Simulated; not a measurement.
**The series with 5 electrons, B to Mt¹⁰⁴⁺**

Aim: how levels and radii change as the nucleus grows at a fixed number of electrons, each ion in its NIST ground configuration.

The numbers are computed with a radial shooting solver on a logarithmic mesh, Libxc functionals (scalar-relativistic Kohn-Sham, PBEsol, spin-polarised, spherical densities, finite nucleus; open shells are filled with parallel spins first), except any that are marked as measured or tabulated.

## Step 1: Starting point

| Item | Value |
| --- | --- |
| electrons | 5 |
| ions | B, Al⁸⁺, Sc¹⁶⁺, Cu²⁴⁺, Rb³²⁺, Rh⁴⁰⁺, I⁴⁸⁺, Pm⁵⁶⁺, Tm⁶⁴⁺, Ir⁷²⁺, At⁸⁰⁺, Np⁸⁸⁺, Md⁹⁶⁺, Mt¹⁰⁴⁺ |
| configuration | NIST ground configuration of each |

In the logs a row gives level, spin channel, occupation and eigenvalue; Etot, Ekin, Encl (electron-nucleus), Eh (Hartree) and Exc are energies, all in hartree; err is the last residual, it the number of iterations.

## Step 2: B, [He] 2s2 2p1

Input:

```text
Z 5
configuration [He] 2s2 2p1
relativity scalar-relativistic
functional pbe_sol,pbe_sol
spin polarised
nucleus finite rms 2.406 fm
c 137.035999084
```

Standard output:

```text
1s      1   1.0000          -6.59689254
2s      1   1.0000          -0.36091768
2p      1   1.0000          -0.14606330
1s      2   1.0000          -6.58609798
2s      2   1.0000          -0.31659753
2p      2   0.0000          -0.10559396
Etot -24.47978250791752
Ekin 24.379487157722096
Encl -56.74229357646564
Eh 11.552151523120488
Exc -3.669127612294462
err 1.6539826082245054e-09
it 13
```

The top filled level is 2p up, -3.975 eV.

From the orbitals of this run (lengths in bohr):

```csv
level,occupation,energy (eV),<r>,outermost maximum (interpolated),90 % within,nodes
1s up,1,-179.51,0.3306,0.211,0.595,0
1s down,1,-179.22,0.3300,0.211,0.593,0
2s up,1,-9.821,1.945,1.52,3.10,1
2s down,1,-8.615,1.979,1.53,3.17,1
2p up,1,-3.975,2.253,1.57,3.85,0
2p down,0,-2.873,2.379,1.61,4.13,0
```

Radial density 4πr²ρ:

```csv
r (bohr),4πr²ρ (e/bohr)
0.0112,0.1014
0.0154,0.1842
0.0214,0.3342
0.0295,0.5845
0.0409,1.005
0.0563,1.634
0.0782,2.535
0.109,3.623
0.149,4.609
0.207,5.079
0.286,4.586
0.397,3.169
0.546,1.673
0.758,0.9588
1.05,1.161
1.45,1.472
2.01,1.253
2.77,0.6656
3.85,0.2026
5.30,0.03672
7.35,0.003496
```

## Step 3: Al⁸⁺, [He] 2s2 2p1

Input:

```text
Z 13
configuration [He] 2s2 2p1 3s0 3p0
relativity scalar-relativistic
functional pbe_sol,pbe_sol
spin polarised
nucleus finite rms 3.061 fm
c 137.035999084
```

Standard output:

```text
1s      1   1.0000         -66.53028636
2s      1   1.0000         -12.35302052
2p      1   1.0000         -11.30010504
3s      1   0.0000          -4.67977696
3p      1   0.0000          -4.37023002
1s      2   1.0000         -66.43218809
2s      2   1.0000         -12.14912582
2p      2   0.0000         -11.06239112
3s      2   0.0000          -4.62880414
3p      2   0.0000          -4.31504258
Etot -203.8083687645457
Ekin 204.45502608139395
Encl -435.52923586069414
Eh 38.301478134282945
Exc -11.035637119528449
err 3.971024618788938e-10
it 13
```

The top filled level is 2p up, -307.49 eV.

## Step 4: Sc¹⁶⁺, [He] 2s2 2p1

Input:

```text
Z 21
configuration [He] 2s2 2p1 3s0 3p0
relativity scalar-relativistic
functional pbe_sol,pbe_sol
spin polarised
nucleus finite rms 3.5459 fm
c 137.035999084
```

Standard output:

```text
1s      1   1.0000        -191.34455551
2s      1   1.0000         -40.60154021
2p      1   1.0000         -38.58928679
3s      1   0.0000         -16.57738196
3p      1   0.0000         -15.94929444
1s      2   1.0000        -191.15440141
2s      2   1.0000         -40.24292251
2p      2   0.0000         -38.15421772
3s      2   0.0000         -16.48479952
3p      2   0.0000         -15.84532209
Etot -561.5433056392042
Ekin 567.2931781671525
Encl -1175.4507048807989
Eh 65.05530374630979
Exc -18.441082671867676
err 1.1380283106502818e-09
it 13
```

Highest occupied level: 2p up at -1050.1 eV.

## Step 5: Cu²⁴⁺, [He] 2s2 2p1

Input:

```text
Z 29
configuration [He] 2s2 2p1 3s0 3p0
relativity scalar-relativistic
functional pbe_sol,pbe_sol
spin polarised
nucleus finite rms 3.8823 fm
c 137.035999084
```

Standard output:

```text
1s      1   1.0000        -382.32643225
2s      1   1.0000         -85.47378723
2p      1   1.0000         -82.12825535
3s      1   0.0000         -35.79741045
3p      1   0.0000         -34.74510657
1s      2   1.0000        -382.04299722
2s      2   1.0000         -84.95818651
2p      2   0.0000         -81.49500490
3s      2   0.0000         -35.66194307
3p      2   0.0000         -34.59143510
Etot -1101.51556822815
Ekin 1123.9559440663295
Encl -2291.7382624270367
Eh 92.25657444680073
Exc -25.98982431424337
err 1.6476356347121625e-09
it 13
```

The top filled level is 2p up, -2234.8 eV.

## Step 6: Rb³²⁺, [He] 2s2 2p1

Input:

```text
Z 37
configuration [He] 2s2 2p1 3s0 3p0
relativity scalar-relativistic
functional pbe_sol,pbe_sol
spin polarised
nucleus finite rms 4.2036 fm
c 137.035999084
```

Standard output:

```text
1s      1   1.0000        -641.60424777
2s      1   1.0000        -147.61375659
2p      1   1.0000        -142.17386237
3s      1   0.0000         -62.55910944
3p      1   0.0000         -60.86440397
1s      2   1.0000        -641.22642052
2s      2   1.0000        -146.93741434
2p      2   0.0000        -141.34136352
3s      2   0.0000         -62.37911409
3p      2   0.0000         -60.65987431
Etot -1829.7397943383598
Ekin 1892.2172463399804
Encl -3808.343019453619
Eh 120.14051649447512
Exc -33.75453771919631
err 3.7862051205146234e-10
it 13
```

2p up is the highest filled level (-3868.7 eV).

## Step 7: Rh⁴⁰⁺, [He] 2s2 2p1

Input:

```text
Z 45
configuration [He] 2s2 2p1 3s0 3p0
relativity scalar-relativistic
functional pbe_sol,pbe_sol
spin polarised
nucleus finite rms 4.4945 fm
c 137.035999084
```

Standard output:

```text
1s      1   1.0000        -972.20768660
2s      1   1.0000        -227.94922128
2p      1   1.0000        -219.08342672
3s      1   0.0000         -97.18047058
3p      1   0.0000         -94.45874376
1s      2   1.0000        -971.73429378
2s      2   1.0000        -227.10700691
2p      2   0.0000        -218.05030863
3s      2   0.0000         -96.95374003
3p      2   0.0000         -94.20179836
Etot -2754.714482163459
Ekin 2898.1930004878873
Encl -5760.048679549302
Eh 148.9572772072523
Exc -41.81608030929689
err 4.5831889113958175e-10
it 13
```

Highest occupied level: 2p up at -5961.6 eV.

## Step 8: I⁴⁸⁺, [He] 2s2 2p1

Input:

```text
Z 53
configuration [He] 2s2 2p1 3s0 3p0
relativity scalar-relativistic
functional pbe_sol,pbe_sol
spin polarised
nucleus finite rms 4.75 fm
c 137.035999084
```

Standard output:

```text
1s      1   1.0000       -1378.25134556
2s      1   1.0000        -327.75194391
2p      1   1.0000        -313.31545261
3s      1   0.0000        -140.09578139
3p      1   0.0000        -135.72452439
1s      2   1.0000       -1377.68123005
2s      2   1.0000        -326.73724111
2p      2   0.0000        -312.07999121
3s      2   0.0000        -139.81938599
3p      2   0.0000        -135.41309966
Etot -3887.9331857398975
Ekin 4179.050026541712
Encl -8195.709205407496
Eh 178.99710797569185
Exc -50.27111484980513
err 6.9585396044787e-10
it 13
```

2p up is the highest filled level (-8525.7 eV).

## Step 9: Pm⁵⁶⁺, [He] 2s2 2p1

Input:

```text
Z 61
configuration [He] 2s2 2p1 3s0 3p0
relativity scalar-relativistic
functional pbe_sol,pbe_sol
spin polarised
nucleus finite rms 4.962 fm
c 137.035999084
```

Standard output:

```text
1s      1   1.0000       -1865.21392428
2s      1   1.0000        -448.73044003
2p      1   1.0000        -425.43392310
3s      1   0.0000        -191.88399880
3p      1   0.0000        -184.90545902
1s      2   1.0000       -1864.54611618
2s      2   1.0000        -447.53495371
2p      2   0.0000        -423.99397817
3s      2   0.0000        -191.55407884
3p      2   0.0000        -184.53684584
Etot -5244.652147751385
Ekin 5787.3345201857055
Encl -11183.358263108803
Eh 210.61201355722835
Exc -59.24041838551622
err 9.95387821834521e-09
it 12
```

Highest occupied level: 2p up at -11576.6 eV.

## Step 10: Tm⁶⁴⁺, [He] 2s2 2p1

Input:

```text
Z 69
configuration [He] 2s2 2p1 3s0 3p0
relativity scalar-relativistic
functional pbe_sol,pbe_sol
spin polarised
nucleus finite rms 5.2256 fm
c 137.035999084
```

Standard output:

```text
1s      1   1.0000       -2440.33697883
2s      1   1.0000        -593.16771207
2p      1   1.0000        -556.11486495
3s      1   0.0000        -253.31075222
3p      1   0.0000        -242.29634659
1s      2   1.0000       -2439.57094445
2s      2   1.0000        -591.78121744
2p      2   0.0000        -554.46778188
3s      2   0.0000        -252.92222128
3p      2   0.0000        -241.86698864
Etot -6844.994818488767
Ekin 7797.760821250762
Encl -14818.118958765792
Eh 244.24371197250025
Exc -68.88039294623776
err 8.405988727742924e-09
it 12
```

2p up is the highest filled level (-15132.7 eV).

## Step 11: Ir⁷²⁺, [He] 2s2 2p1

Input:

```text
Z 77
configuration [He] 2s2 2p1 3s0 3p0
relativity scalar-relativistic
functional pbe_sol,pbe_sol
spin polarised
nucleus finite rms 5.4032 fm
c 137.035999084
```

Standard output:

```text
1s      1   1.0000       -3113.29073664
2s      1   1.0000        -764.14166816
2p      1   1.0000        -706.15483692
3s      1   0.0000        -325.39468201
3p      1   0.0000        -308.24803066
1s      2   1.0000       -3112.42676508
2s      2   1.0000        -762.55166933
2p      2   0.0000        -704.29729118
3s      2   0.0000        -324.94077255
3p      2   0.0000        -307.75321225
Etot -8715.774879965791
Ekin 10319.100923962931
Encl -19235.94349399138
Eh 280.4708319558522
Exc -79.4031418931934
err 8.095053245863399e-09
it 12
```

Highest occupied level: 2p up at -19215.5 eV.

## Step 12: At⁸⁰⁺, [He] 2s2 2p1

Input:

```text
Z 85
configuration [He] 2s2 2p1 3s0 3p0
relativity scalar-relativistic
functional pbe_sol,pbe_sol
spin polarised
nucleus finite rms 5.5391 fm
c 137.035999084
```

Standard output:

```text
1s      1   1.0000       -3897.10575166
2s      1   1.0000        -965.85813149
2p      1   1.0000        -876.48218569
3s      1   0.0000        -409.50637788
3p      1   0.0000        -383.17390187
1s      2   1.0000       -3896.14548942
2s      2   1.0000        -964.04946064
2p      2   0.0000        -874.40991682
3s      2   0.0000        -408.97795282
3p      2   0.0000        -382.60726346
Etot -10893.096634714264
Ekin 13513.48683605431
Encl -24635.553321449846
Eh 320.0763179845941
Exc -91.10646730332104
err 7.70111855290527e-09
it 12
```

The top filled level is 2p up, -23850 eV.

## Step 13: Np⁸⁸⁺, [He] 2s2 2p1

Input:

```text
Z 93
configuration [He] 2s2 2p1 3s0 3p0
relativity scalar-relativistic
functional pbe_sol,pbe_sol
spin polarised
nucleus finite rms 5.7436 fm
c 137.035999084
```

Standard output:

```text
1s      1   1.0000       -4809.53088335
2s      1   1.0000       -1204.16520296
2p      1   1.0000       -1068.17140712
3s      1   0.0000        -507.51842763
3p      1   0.0000        -467.55823293
1s      2   1.0000       -4808.47805279
2s      2   1.0000       -1202.11959971
2p      2   0.0000       -1065.87875101
3s      2   0.0000        -506.90292597
3p      2   0.0000        -466.91100531
Etot -13426.20789909644
Ekin 17628.60008127492
Encl -31314.538815529842
Eh 364.1536563987527
Exc -104.42282124026912
err 1.6487264660765253e-08
it 11
```

2p up is the highest filled level (-29066 eV).

## Step 14: Md⁹⁶⁺, [He] 2s2 2p1

Input:

```text
Z 101
configuration [He] 2s2 2p1 3s0 3p0
relativity scalar-relativistic
functional pbe_sol,pbe_sol
spin polarised
nucleus finite rms 5.8921 fm
c 137.035999084
```

Standard output:

```text
1s      1   1.0000       -5875.81142168
2s      1   1.0000       -1487.50716916
2p      1   1.0000       -1282.45857322
3s      1   0.0000        -622.07808606
3p      1   0.0000        -561.96605408
1s      2   1.0000       -5874.67303462
2s      2   1.0000       -1485.20272144
2p      2   0.0000       -1279.93764256
3s      2   0.0000        -621.35774021
3p      2   0.0000        -561.22574246
Etot -16385.17672158089
Ekin 23064.828411405302
Encl -39744.311455676274
Eh 414.3305300071919
Exc -120.02420731711175
err 1.6411159959656537e-08
it 11
```

The top filled level is 2p up, -34897 eV.

## Step 15: Mt¹⁰⁴⁺, [He] 2s2 2p1

Input:

```text
Z 109
configuration [He] 2s2 2p1 3s0 3p0
relativity scalar-relativistic
functional pbe_sol,pbe_sol
spin polarised
nucleus finite rms 6.0196 fm
c 137.035999084
```

Standard output:

```text
1s      1   1.0000       -7132.36346017
2s      1   1.0000       -1828.38094203
2p      1   1.0000       -1520.76320857
3s      1   0.0000        -757.00988522
3p      1   0.0000        -667.05641054
1s      2   1.0000       -7131.15134141
2s      2   1.0000       -1825.79179848
2p      2   0.0000       -1518.00234003
3s      2   0.0000        -756.15889810
3p      2   0.0000        -666.20463787
Etot -19871.471173904378
Ekin 30488.892850355558
Encl -50694.481417821444
Eh 473.107667347571
Exc -138.9902737860644
err 1.7165125169797335e-08
it 11
```

The top filled level is 2p up, -41382 eV.

## Step 16: What came out

```csv
ion,E (hartree),ε(1s down) (eV),ε(2s up) (eV),ε(2s down) (eV),ε(2p up) (eV),"ε(2p down, empty) (eV)",<r>(2p up) (bohr)
B,-24.47978,-179.22,-9.821,-8.615,-3.975,-2.873,2.253
Al⁸⁺,-203.80837,-1807.7,-336.14,-330.59,-307.49,-301.02,0.4726
Sc¹⁶⁺,-561.54331,-5201.6,-1104.8,-1095.1,-1050.1,-1038.2,0.2676
Cu²⁴⁺,-1101.51557,-10395.9,-2325.9,-2311.8,-2234.8,-2217.6,0.1863
Rb³²⁺,-1829.73979,-17448.7,-4016.8,-3998.4,-3868.7,-3846.1,0.1425
Rh⁴⁰⁺,-2754.71448,-26442,-6202.8,-6179.9,-5961.6,-5933.5,0.1150
I⁴⁸⁺,-3887.93319,-37489,-8918.6,-8891.0,-8525.7,-8492.1,0.09603
Pm⁵⁶⁺,-5244.6521,-50737,-12210.6,-12178.0,-11576.6,-11537.5,0.08216
Tm⁶⁴⁺,-6844.9948,-66384,-16140.9,-16103.2,-15132.7,-15087.8,0.07152
Ir⁷²⁺,-8715.7749,-84693,-20793,-20750,-19215.5,-19164.9,0.06308
At⁸⁰⁺,-10893.0966,-106020,-26282,-26233,-23850,-23794,0.05620
Np⁸⁸⁺,-13426.2079,-130845,-32767,-32711,-29066,-29004,0.05047
Md⁹⁶⁺,-16385.1767,-159858,-40477,-40414,-34897,-34829,0.04560
Mt¹⁰⁴⁺,-19871.4712,-194049,-49753,-49682,-41382,-41307,0.04141
```

In words: From B to Mt¹⁰⁴⁺ the 2p up level deepens by a factor 10412 and shrinks by a factor 54.4. The order of these tabulated levels, which need not hold every outer shell, does not change along the series.

Run times: 14 timed runs behind this took 0.06 to 0.07 s of wall time each (median 0.07 s), on one thread (processor not recorded).
